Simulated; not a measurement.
AlInSb2, 4 atoms in the cell. The typed cell holds 4 atoms: a = 7.856 Å, b = 7.856 Å, c = 7.856 Å, α = 33.69°, β = 33.69°, γ = 33.69°. The cell comes from a database or a generator and needn't be the stable form of this composition. The cell isn't the ideal one: atoms moved at random, drawn with an rms of 0.05 Å.

| Quantity | Value |
| --- | --- |
| Program | unnamed code |
| Task | single point |
| Functional | PBEsol |
| Potentials or basis | all-electron LAPW, scalar-relativistic |
| Cutoff | 263 eV (chosen from the basis error) |
| Basis error allowed | 0.001 eV/atom |
| k mesh | 7 × 7 × 7 |
| Occupations | fermi-dirac, width 0.05 eV |
| Spin | no spin polarisation |

Potentials or basis: all-electron LAPW, scalar-relativistic.

Command:

```bash
$ dft run input.yaml --threads 2 --pin off --max-ram 8192MiB --backend cpu --events-out ev --progress --plain --runs-dir out
```

Hardware: 2 threads of Intel(R) Xeon(R) Platinum 8559C (Emerald Rapids), with other jobs on the host.

Question: Estimate the wall time of this run.

Answer: Run time: 110 s on 2 threads of Intel(R) Xeon(R) Platinum 8559C (Emerald Rapids), on a shared host, peak memory 1.7 GiB. Counts: scf iterations 9, plane waves 1273, k points 172, bands 47.
